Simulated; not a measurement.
# InP: a frozen normal mode, part 2 of 2

Aim: for InP, trace the energy along mode 7.

DFT PBE, scalar-relativistic, plane waves, PAW.

## 12. Changing settings: occupations.method tetrahedron_uncorrected, width left out

input.yaml

```yaml
crystal:
  lattice:
    - [4.1681106533, 0.0, 0.0]
    - [-2.0840553266, 3.6096897115, 0.0]
    - [0.0, 0.0, 6.83999007]
  atoms:
    - { symbol: In, position: [0.6666666667, 0.3333333333, 0.5090700784] }
    - { symbol: In, position: [0.3333333333, 0.6666666667, 0.0090700784] }
    - { symbol: P, position: [0.6666666667, 0.3333333333, 0.8419099654] }
    - { symbol: P, position: [0.3333333333, 0.6666666667, 0.3419099654] }
basis:
  ecutwfc: 420
kpoints:
  mp_grid: { grid: [6, 6, 4] }
hamiltonian:
  xc: pbe
scf:
  occupations: { method: tetrahedron_uncorrected }
output:
  forces: true
  eigenvalues: true
  stress: true
```

Command:

```
> dft run input.yaml --threads 2 --pin off --max-ram 5120MiB --backend cpu --events-out ev --progress --plain --runs-dir out
```

What it wrote (excerpt; [...] marks lines left out):

```text
Warning: RAYON_NUM_THREADS=2 ignored (pool sized by the plan → 2); use --threads N
[...]
Pseudopotentials: kind: paw
Pseudopotential: In, paw, valence charge 13, recommended cutoff 420 eV (normal), In.paw
Pseudopotential: P, paw, valence charge 5, recommended cutoff 420 eV (normal), P.paw
Functional definition: PBE
[...]
Crystal: 4 atoms, lattice volume = 102.912 Å³
Basis set: ecut = 420 eV, 1985 PW (Γ), exchange–correlation on 60×60×96 points (8 copies of the dense FFT grid, shifted against one another)
Bands: 22, of which v1, the nominal top of the filled ones, is band 18 counted from 1 (17 counted from 0)
Symmetry: 12 space group operations
Space group: P63mc (ITA 186), of the structure as read, at distance tolerance 4.7e-5 Å
k-points: 21 of 144 (time reversal used)
[...]
SCF iter   1: F=—  HF=-12707.096999 eV  |F-HF|=—  |Δ(HF+E_count)|=         —  Δρ=1.38e-3  dr2=3.54e-3  ethr=1.77e-3  ⟨swp⟩=7.8  Hψ=2542  notcnv=0
[...]
SCF iter   6: F=-12707.096268 eV  HF=-12707.096268 eV  |F-HF|=2.30e-8  |Δ(HF+E_count)|=   5.47e-7  Δρ=2.87e-6  dr2=7.45e-9  ethr=2.78e-10  ⟨swp⟩=5.4  Hψ=1810  notcnv=0
[...]
SCF converged after 6 iterations
Free energy (F): -12707.096268 eV
[...]
E sigma→0 (E₀):  -12707.096268 eV
Fermi energy:    7.016866 eV
[...]
--- Forces (eV/Å), atoms counted from 1 ---
  atom   1  In     0.00000000     0.00000000    -3.56108988
  atom   2  In     0.00000000    -0.00000000    -3.56108988
  atom   3  P     -0.00000000     0.00000000     3.56109367
  atom   4  P      0.00000000    -0.00000000     3.56109367
[...]
--- Stress (GPa, compression-positive) ---
       -1.913780       0.000000       0.000000
        0.000000      -1.913780       0.000000
        0.000000       0.000000      16.778902
  P = ⅓ Tr σ = 4.3171 GPa (43.171 kbar)
--- Band table (eV; the first three rows and the last of 21) ---
[... band rows left out ...]
[...]
```

Wall time 1.9 s (2 threads of Intel Xeon Platinum 8488C (Sapphire Rapids), shared host); peak memory 0.4 GiB.

```
    run     ending       energy change  pressure (GPa)  gap (eV)  force (eV/Å)  cycles   time
step 11  converged                   0             4.3      0.38          3.56       6  2.1 s
variant  converged  0.0 meV/atom (σ→0)             4.3      0.38          3.56       6  1.9 s
```

The changed input (smearing) leaves the energy the same to the digits printed.

## 13. At x = 0.150 Å

input.yaml

```yaml
crystal:
  lattice:
    - [4.1681106533, 0.0, 0.0]
    - [-2.0840553266, 3.6096897115, 0.0]
    - [0.0, 0.0, 6.83999007]
  atoms:
    - { symbol: In, position: [0.6666666667, 0.3333333333, 0.4942803644] }
    - { symbol: In, position: [0.3333333333, 0.6666666667, -0.0057196356] }
    - { symbol: P, position: [0.6666666667, 0.3333333333, 0.8967346064] }
    - { symbol: P, position: [0.3333333333, 0.6666666667, 0.3967346064] }
basis:
  ecutwfc: 420
kpoints:
  mp_grid: { grid: [6, 6, 4] }
hamiltonian:
  xc: pbe
scf:
  occupations: { method: gaussian, width: 0.05 }
output:
  forces: true
  stress: true
  eigenvalues: true
```

Command:

```
> dft run input.yaml --threads 2 --pin off --max-ram 5120MiB --backend cpu --events-out ev --progress --plain --runs-dir out
```

What it wrote (excerpt; [...] marks lines left out):

```text
[...]
SCF converged after 6 iterations
Free energy (F): -12707.746275 eV
[...]
E sigma→0 (E₀):  -12707.746275 eV
Fermi energy:    7.223069 eV
[...]
--- Forces (eV/Å), atoms counted from 1 ---
  atom   1  In     0.00000000     0.00000000     1.01758855
  atom   2  In     0.00000000    -0.00000000     1.01758855
  atom   3  P      0.00000000     0.00000000    -1.01761576
  atom   4  P     -0.00000000    -0.00000000    -1.01761576
[...]
--- Stress (GPa, compression-positive) ---
        4.583743      -0.000000       0.000000
       -0.000000       4.583743       0.000000
        0.000000      -0.000000      -1.571268
  P = ⅓ Tr σ = 2.5321 GPa (25.321 kbar)
--- Band table (eV; the first three rows and the last of 21) ---
  k-point 0: bands = ["-7.5800", "-7.4881", "-7.4881", "-7.4744", "-7.4744", "-7.4629", "-7.3418", "-7.3418", "-7.3101", "-7.3101", "-4.6508", "-3.1556", "1.6685", "5.7255", "5.7255", "6.5808", "6.5808", "6.9422", "7.5039", "7.5879", "10.7386", "10.7386"]
[...]
```

It took 1.9 s on 2 threads of Intel Xeon Platinum 8488C (Sapphire Rapids), shared host; peak memory 0.4 GiB.

## 14. Variant: mp_grid.grid [2, 2, 1], preconditioner local_kerker

Edit input.yaml of step 13 so:

```diff
@@ -13,3 +13,3 @@
 kpoints:
-  mp_grid: { grid: [6, 6, 4] }
+  mp_grid: { grid: [2, 2, 1] }
 hamiltonian:
@@ -18,5 +18,6 @@
   occupations: { method: gaussian, width: 0.05 }
+  mixing: { preconditioner: local_kerker }
 output:
   forces: true
+  eigenvalues: true
   stress: true
-  eigenvalues: true
```

Command:

```
> dft run input.yaml --threads 2 --pin off --max-ram 5120MiB --backend cpu --events-out ev --progress --plain --runs-dir out
```

What it wrote (excerpt; [...] marks lines left out):

```text
Warning: RAYON_NUM_THREADS=2 ignored (pool sized by the plan → 2); use --threads N
[...]
[... 4 set-up lines as earlier in the session ...]
[...]
Crystal: 4 atoms, lattice volume = 102.912 Å³
Basis set: ecut = 420 eV, 1985 PW (Γ), exchange–correlation on 60×60×96 points (8 copies of the dense FFT grid, shifted against one another)
Bands: 22, of which v1, the nominal top of the filled ones, is band 18 counted from 1 (17 counted from 0)
[... 2 set-up lines as earlier in the session ...]
k-points: 2 of 4
[...]
SCF iter   1: F=—  HF=-12706.203519 eV  |F-HF|=—  |Δ(HF+E_count)|=         —  Δρ=8.66e-3  dr2=8.34e-2  ethr=1.77e-3  ⟨swp⟩=6.5  Hψ=226  notcnv=0
[...]
SCF iter   6: F=-12706.188618 eV  HF=-12706.188618 eV  |F-HF|=4.86e-9  |Δ(HF+E_count)|=   3.44e-7  Δρ=3.44e-6  dr2=1.50e-8  ethr=2.78e-10  ⟨swp⟩=7.5  Hψ=228  notcnv=0
[...]
SCF converged after 6 iterations
Free energy (F): -12706.188618 eV
[...]
E sigma→0 (E₀):  -12706.188618 eV
Fermi energy:    7.333908 eV
[...]
--- Forces (eV/Å), atoms counted from 1 ---
  atom   1  In     0.00000000     0.00000000     0.96676897
  atom   2  In     0.00000000    -0.00000000     0.96676897
  atom   3  P     -0.00000000     0.00000000    -0.96679083
  atom   4  P     -0.00000000    -0.00000000    -0.96679083
[...]
--- Stress (GPa, compression-positive) ---
        8.482963      -0.000000       0.000000
       -0.000000       8.482963      -0.000000
        0.000000       0.000000      -7.787129
  P = ⅓ Tr σ = 3.0596 GPa (30.596 kbar)
--- Band table (eV) ---
  k-point 0: bands = ["-7.6533", "-7.5472", "-7.5445", "-7.5445", "-7.5300", "-7.5300", "-7.4193", "-7.4193", "-7.3895", "-7.3895", "-4.5349", "-3.0332", "1.7450", "5.8469", "5.8469", "6.7193", "6.7193", "7.0908", "7.5770", "7.6081", "10.7718", "10.7718"]
[...]
```

Wall time 0.45 s (2 threads of Intel Xeon Platinum 8488C (Sapphire Rapids), shared host); peak memory 0.36 GiB.

```
    run     ending    energy change  pressure (GPa)  gap (eV)  force (eV/Å)  cycles    time
step 13  converged                0             2.5      0.56          1.02       6   1.9 s
variant  converged  +389.4 meV/atom             3.1      0.49          0.97       6  0.45 s
```

Changing the k-point mesh and mixing moves the energy by +389.4 meV/atom, and the pressure goes from 2.5 to 3.1 GPa, the gap on the mesh goes from 0.56 to 0.49 eV and the largest force goes from 1.02 to 0.97 eV/Å. The energy is not variational in the mesh, so the sign tells nothing. Of the settings changed, the mesh is the one that moves energies this far. A gap read on a mesh depends on which points the mesh holds, and a coarse mesh shifts the density too. Cost: 0.45 s against 1.9 s. The variant is not converged in its settings.

## 15. Point x = -0.075 Å

input.yaml

```yaml
crystal:
  lattice:
    - [4.1681106533, 0.0, 0.0]
    - [-2.0840553266, 3.6096897115, 0.0]
    - [0.0, 0.0, 6.83999007]
  atoms:
    - { symbol: In, position: [0.6666666667, 0.3333333333, 0.5031541928] }
    - { symbol: In, position: [0.3333333333, 0.6666666667, 0.0031541928] }
    - { symbol: P, position: [0.6666666667, 0.3333333333, 0.8638398218] }
    - { symbol: P, position: [0.3333333333, 0.6666666667, 0.3638398218] }
basis:
  ecutwfc: 420
kpoints:
  mp_grid: { grid: [6, 6, 4] }
hamiltonian:
  xc: pbe
scf:
  occupations: { method: gaussian, width: 0.05 }
output:
  forces: true
  stress: true
  eigenvalues: true
```

Command:

```
> dft run input.yaml --threads 2 --pin off --max-ram 5120MiB --backend cpu --events-out ev --progress --plain --runs-dir out
```

What it wrote (excerpt; [...] marks lines left out):

```text
[...]
SCF converged after 6 iterations
Free energy (F): -12707.889978 eV
[...]
E sigma→0 (E₀):  -12707.889978 eV
Fermi energy:    7.134314 eV
[...]
--- Forces (eV/Å), atoms counted from 1 ---
  atom   1  In    -0.00000000     0.00000000    -0.85883481
  atom   2  In     0.00000000    -0.00000000    -0.85883481
  atom   3  P     -0.00000000     0.00000000     0.85884298
  atom   4  P      0.00000000    -0.00000000     0.85884298
[...]
--- Stress (GPa, compression-positive) ---
        0.392132      -0.000000      -0.000000
        0.000000       0.392132       0.000000
        0.000000      -0.000000       4.969120
  P = ⅓ Tr σ = 1.9178 GPa (19.178 kbar)
--- Band table (eV; the first three rows and the last of 21) ---
  k-point 0: bands = ["-7.5769", "-7.4809", "-7.4200", "-7.4200", "-7.3940", "-7.3940", "-7.3155", "-7.3155", "-7.2850", "-7.2850", "-4.6462", "-2.9093", "0.8121", "5.7729", "5.7729", "6.4488", "6.8587", "6.8587", "7.4068", "8.1586", "10.7003", "10.7003"]
[...]
```

Run time: 1.7 s. Hardware: 2 threads of Intel Xeon Platinum 8488C (Sapphire Rapids), shared host; peak memory 0.41 GiB.

## 16. Variant: accuracy medium

Edit input.yaml of step 15 so:

```diff
@@ -20,3 +20,4 @@
   forces: true
+  eigenvalues: true
   stress: true
-  eigenvalues: true
+accuracy: medium
```

Command:

```
> dft run input.yaml --threads 2 --pin off --max-ram 5120MiB --backend cpu --events-out ev --progress --plain --runs-dir out
```

What it wrote (excerpt; [...] marks lines left out):

```text
Warning: RAYON_NUM_THREADS=2 ignored (pool sized by the plan → 2); use --threads N
[...]
[... 4 set-up lines as earlier in the session ...]
[...]
Crystal: 4 atoms, lattice volume = 102.912 Å³
Basis set: ecut = 420 eV, 1985 PW (Γ), exchange–correlation on 60×60×96 points (8 copies of the dense FFT grid, shifted against one another)
Bands: 22, of which v1, the nominal top of the filled ones, is band 18 counted from 1 (17 counted from 0)
[... 2 set-up lines as earlier in the session ...]
k-points: 21 of 144 (time reversal used)
[...]
SCF iter   1: F=—  HF=-12707.896059 eV  |F-HF|=—  |Δ(HF+E_count)|=         —  Δρ=1.72e-3  dr2=6.18e-3  ethr=1.77e-3  ⟨swp⟩=7.1  Hψ=2462  notcnv=0
[...]
SCF iter   6: F=-12707.889978 eV  HF=-12707.889978 eV  |F-HF|=5.60e-8  |Δ(HF+E_count)|=   7.90e-7  Δρ=3.63e-6  dr2=1.60e-8  ethr=2.78e-10  ⟨swp⟩=7.8  Hψ=2339  notcnv=0
[...]
SCF converged after 6 iterations
Free energy (F): -12707.889978 eV
[...]
E sigma→0 (E₀):  -12707.889978 eV
Fermi energy:    7.134314 eV
[...]
--- Forces (eV/Å), atoms counted from 1 ---
  atom   1  In    -0.00000000     0.00000000    -0.85883481
  atom   2  In     0.00000000    -0.00000000    -0.85883481
  atom   3  P     -0.00000000     0.00000000     0.85884298
  atom   4  P      0.00000000    -0.00000000     0.85884298
[...]
--- Stress (GPa, compression-positive) ---
        0.392132      -0.000000      -0.000000
        0.000000       0.392132       0.000000
        0.000000      -0.000000       4.969120
  P = ⅓ Tr σ = 1.9178 GPa (19.178 kbar)
--- Band table (eV; the first three rows and the last of 21) ---
[... band rows left out ...]
[...]
```

Wall time 1.8 s (2 threads of Intel Xeon Platinum 8488C (Sapphire Rapids), shared host); peak memory 0.39 GiB.

```
    run     ending  energy change  pressure (GPa)  gap (eV)  force (eV/Å)  cycles   time
step 15  converged              0             1.9      0.55          0.86       6  1.7 s
variant  converged   0.0 meV/atom             1.9      0.55          0.86       6  1.8 s
```

The changed keys (accuracy) make no visible difference here (energy 0.0 meV/atom).

## 17. At x = 0.263 Å

input.yaml

```yaml
crystal:
  lattice:
    - [4.1681106533, 0.0, 0.0]
    - [-2.0840553266, 3.6096897115, 0.0]
    - [0.0, 0.0, 6.83999007]
  atoms:
    - { symbol: In, position: [0.6666666667, 0.3333333333, 0.4898434502] }
    - { symbol: In, position: [0.3333333333, 0.6666666667, -0.0101565498] }
    - { symbol: P, position: [0.6666666667, 0.3333333333, 0.9131819987] }
    - { symbol: P, position: [0.3333333333, 0.6666666667, 0.4131819987] }
basis:
  ecutwfc: 420
kpoints:
  mp_grid: { grid: [6, 6, 4] }
hamiltonian:
  xc: pbe
scf:
  occupations: { method: gaussian, width: 0.05 }
output:
  forces: true
  stress: true
  eigenvalues: true
```

Command:

```
> dft run input.yaml --threads 2 --pin off --max-ram 5120MiB --backend cpu --events-out ev --progress --plain --runs-dir out
```

What it wrote (excerpt; [...] marks lines left out):

```text
Warning: RAYON_NUM_THREADS=2 ignored (pool sized by the plan → 2); use --threads N
[...]
[... 4 set-up lines as earlier in the session ...]
[...]
Crystal: 4 atoms, lattice volume = 102.912 Å³
Basis set: ecut = 420 eV, 1985 PW (Γ), exchange–correlation on 60×60×96 points (8 copies of the dense FFT grid, shifted against one another)
Bands: 22, of which v1, the nominal top of the filled ones, is band 18 counted from 1 (17 counted from 0)
[... 2 set-up lines as earlier in the session ...]
k-points: 21 of 144 (time reversal used)
[...]
SCF iter   1: F=—  HF=-12707.411125 eV  |F-HF|=—  |Δ(HF+E_count)|=         —  Δρ=1.61e-3  dr2=5.10e-3  ethr=1.77e-3  ⟨swp⟩=7.0  Hψ=2541  notcnv=0
[...]
SCF iter   6: F=-12707.407787 eV  HF=-12707.407787 eV  |F-HF|=9.23e-8  |Δ(HF+E_count)|=   1.78e-6  Δρ=5.78e-6  dr2=3.52e-8  ethr=2.78e-10  ⟨swp⟩=8.4  Hψ=2504  notcnv=0
[...]
SCF converged after 6 iterations
Free energy (F): -12707.407787 eV
[...]
E sigma→0 (E₀):  -12707.407787 eV
Fermi energy:    7.173760 eV
[...]
--- Forces (eV/Å), atoms counted from 1 ---
  atom   1  In    -0.00000000     0.00000000     1.29129916
  atom   2  In     0.00000000    -0.00000000     1.29129916
  atom   3  P      0.00000000     0.00000000    -1.29134190
  atom   4  P      0.00000000    -0.00000000    -1.29134190
[...]
--- Stress (GPa, compression-positive) ---
        6.498746      -0.000000       0.000000
       -0.000000       6.498746       0.000000
        0.000000       0.000000      -2.295120
  P = ⅓ Tr σ = 3.5675 GPa (35.675 kbar)
--- Band table (eV; the first three rows and the last of 21) ---
[... band rows left out ...]
[...]
```

Run time: 1.6 s. Hardware: 2 threads of Intel Xeon Platinum 8488C (Sapphire Rapids), shared host; peak memory 0.41 GiB.

## 18. All points together

All points in order; energies are free energies above the reference cell:

```
 x (Å)  ΔE (meV/cell)  force along the mode (eV/Å)  pressure (GPa)  gap on the mesh (eV)
-0.300         1734.0                       14.211             7.0                  0.33
-0.225          871.0                        9.043             4.3                  0.38
-0.150          346.2                        5.132             2.7                  0.46
-0.075           77.3                        2.181             1.9                  0.55
 0.000            0.0                       -0.006             1.7                  0.66
 0.075           62.4                       -1.562             2.0                  0.62
 0.150          221.0                       -2.584             2.5                  0.56
 0.225          438.6                       -3.149             3.2                  0.42
 0.263          559.5                       -3.279             3.6                  0.33
 0.300          683.4                       -3.317             3.9                  0.25
```

## 19. What came out

The summary covers parts 1 to 2.

| quantity | value |
| --- | --- |
| harmonic wavenumber of the mode | 292 cm⁻¹ |
| the same from the force at an amplitude of 0.075 Å | 294 cm⁻¹ |
| step 5, run with spin_polarized true, initial_magnetization 15 (against step 4) | converged, 17 SCF cycles |
| step 12, run with occupations.method tetrahedron_uncorrected, width left out (against step 11) | 0.0 meV/atom |
| step 14, run with mp_grid.grid [2, 2, 1], preconditioner local_kerker (against step 13) | +389.4 meV/atom; the pressure goes from 2.5 to 3.1 GPa; the gap on the mesh goes from 0.56 to 0.49 eV |
| step 16, run with accuracy medium (against step 15) | 0.0 meV/atom |

What this shows: No sampled point lies below the undisturbed cell. The gap on the mesh stays between 0.25 and 0.66 eV.
